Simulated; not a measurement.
**LuSb (Fm-3m): equation of state with a fit from a Python script**

Where is the equilibrium volume of LuSb (Fm-3m), and how stiff is it? Wanted for LuSb (Fm-3m): an equation of state with a fit.

Program: the Python package of the program. Level of theory: DFT PBEsol, plane waves, PAW. These are calculated values, not measurements.

**1. The system**

Symmetry: Fm-3m, No. 225, cubic system. The conventional cell has a = 6.079 Å, b = 6.079 Å, c = 6.079 Å, α = 90.00°, β = 90.00°, γ = 90.00°. Around Lu (site symmetry m-3m) lie 6 Sb at 3.04 Å. Sb (site symmetry m-3m) has 6 Lu at 3.04 Å as nearest neighbours.

The script holds or builds the structure itself.

**2. The script**

The input, lusb_eos.py:

```python
# -*- coding: utf-8 -*-
"""Energy against volume for LuSb, with a fit."""

import dft as az
import numpy as np
from scipy.optimize import curve_fit

VECTORS = np.array([
    [0.0, 3.039331, 3.039331],
    [3.039331, 0.0, 3.039331],
    [3.039331, 3.039331, 0.0],
])
SITES = [
    ("Lu", [0.0, 0.0, 0.0]),
    ("Sb", [0.5, 0.5, 0.5]),
]


def make_crystal(cell):
    crystal = az.Crystal(lattice=az.Lattice.of(cell))
    for symbol, position in SITES:
        crystal = crystal.atom(symbol, position)
    return crystal

def vinet(v, e0, v0, b0, b1):
    eta = (v / v0) ** (1 / 3)
    return e0 + 2 * b0 * v0 / (b1 - 1) ** 2 * (2 - (5 + 3 * b1 * (eta - 1) - 3 * eta) * np.exp(-1.5 * (b1 - 1) * (eta - 1)))

# scale the volume, keep shape and fractions
volumes, energies, pressures = [], [], []
for scale in np.linspace(0.92, 1.08, 7):
    cell = VECTORS * scale ** (1 / 3)
    base = make_crystal(cell).calculation()
    base = base.functional("PBEsol")
    base = base.occupations("Gaussian", width=0.15).basis(500)
    base = base.kpoints(8, 8, 8)
    base = base.stress()
    r = base.run(threads=1, backend="cpu").report
    volumes.append(abs(np.linalg.det(cell)) / len(SITES))
    energies.append(r["free_energy_ev"] / len(SITES))
    pressures.append(np.trace(r["stress_gpa"]) / 3)
    print(f"V = {volumes[-1]:8.4f} A^3/atom  F = {energies[-1]:.5f} eV/atom  P = {pressures[-1]:8.3f} GPa")

guess = (min(energies), volumes[int(np.argmin(energies))], 0.5, 4.5)
(e0, v0, b0, b1), _ = curve_fit(vinet, np.array(volumes), np.array(energies), p0=guess, maxfev=20000)
print(f"Vinet fit: V0 = {v0:.4f} A^3/atom, B0 = {160.21766 * b0:.1f} GPa, B1 = {b1:.2f}")
print("largest residual", round(1000 * float(np.abs(vinet(np.array(volumes), e0, v0, b0, b1) - energies).max()), 3), "meV/atom")
```

**3. The input behind the calls**

The package turns the script's settings into the engine's input (first run):

```yaml
crystal:
  lattice:
    - [0.0, 2.9560193697805817, 2.9560193697805817]
    - [2.9560193697805817, 0.0, 2.9560193697805817]
    - [2.9560193697805817, 2.9560193697805817, 0.0]
  atoms:
    - { symbol: Lu, position: [0.0, 0.0, 0.0] }
    - { symbol: Sb, position: [0.5, 0.5, 0.5] }
basis:
  ecutwfc: 500.0
kpoints:
  mp_grid:
    grid: [8, 8, 8]
hamiltonian:
  xc: pbesol
scf:
  occupations:
    method: gaussian
    width: 0.15
output:
  stress: true
```

**4. The run**

Started as:

```sh
$ python lusb_eos.py
```

**Question.** Where does the minimum lie against the volume typed, and how stiff is the crystal?

**Answer**, as computed:

| quantity | value |
| --- | --- |
| runs compared | 7 |
| range of energy | 71.42 meV/atom |
| lowest point, volume (Å³/atom) | 27.327 |
| equilibrium volume (fit) | 26.97 Å³/atom |
| bulk modulus (fit) | 68 GPa |

In words: A third-order Birch-Murnaghan fit through the 7 points (the script's own form differs a little) has its minimum at 26.97 Å³ an atom, 3.9 % below the typed cell, with a bulk modulus of 68 GPa and dB/dP = 3.9. From that minimum the energy rises by 10.9 meV an atom on the compressed side and 72.4 meV on the expanded side. The mesh is modest for a metal, so energies can be off by several to tens of meV an atom and pressures by half a GPa or more; differences at equal mesh fare better. Pressure is positive in compression. The structure comes from a database of computed cells and needn't be a stable or known phase.

**Sources of the measured values.**

All the values come from films grown by molecular-beam epitaxy on GaSb(001) [1, 2]. The substrate's lattice parameter is about 0.7% larger than that of LuSb [2], so a coherent film would be under slight in-plane tension.

Shubnikov–de Haas (SdH) oscillations at 2 K give Fermi wavevectors for films of two thicknesses. From 40 to 20 monolayers, the hole pocket β at Γ shrinks from 0.1504 to 0.1436 Å⁻¹, while the electron pocket α at X, along its semi-minor axis, barely changes, from 0.112 to 0.1107 Å⁻¹ [1]. The source attributes the change in electronic structure to dimensional confinement [1]. The 40-monolayer values are therefore the ones to set beside a bulk calculation; the thinner film calls for a slab.

Effective masses come from two techniques. Thermal damping of the SdH oscillations gives 0.19 mₑ for α and 0.22 mₑ for β in a 14.2 nm film [2]. These are cyclotron masses, to be compared with a calculated orbital average. Parabolic fits to photoemission bands give masses along single directions: 0.09 and 1.02 mₑ along the minor and major axes of α, 0.26 mₑ for β along [100], and 0.45 and 0.36 mₑ for the hole pocket δ along [100] and [110] [2]. Spin–orbit coupling is essential in calculating the hole masses, since it splits the Sb 5p bands at Γ by several tenths of an eV.

A Bloch–Grüneisen description of the resistivity gives a Debye temperature of 267 K, far below that of single crystals [2]. It comes from a thin film with growth defects and is doubtful as a test of bulk phonons.

Sources

[1] "Controlling magnetoresistance by tuning semimetallicity through dimensional confinement and heteroepitaxy" (2020, arXiv:2002.06167)
[2] "Weak antilocalization in quasi-two-dimensional electronic states of epitaxial LuSb thin films" (2019, arXiv:1902.00048)

Time and hardware: 8 timed runs behind this (inputs of 2 atoms) took 2.3 to 22 s of wall time each (median 2.7 s), on one thread of AMD EPYC 7R43 (Zen 3). The hosts were shared, and the program was a development build.
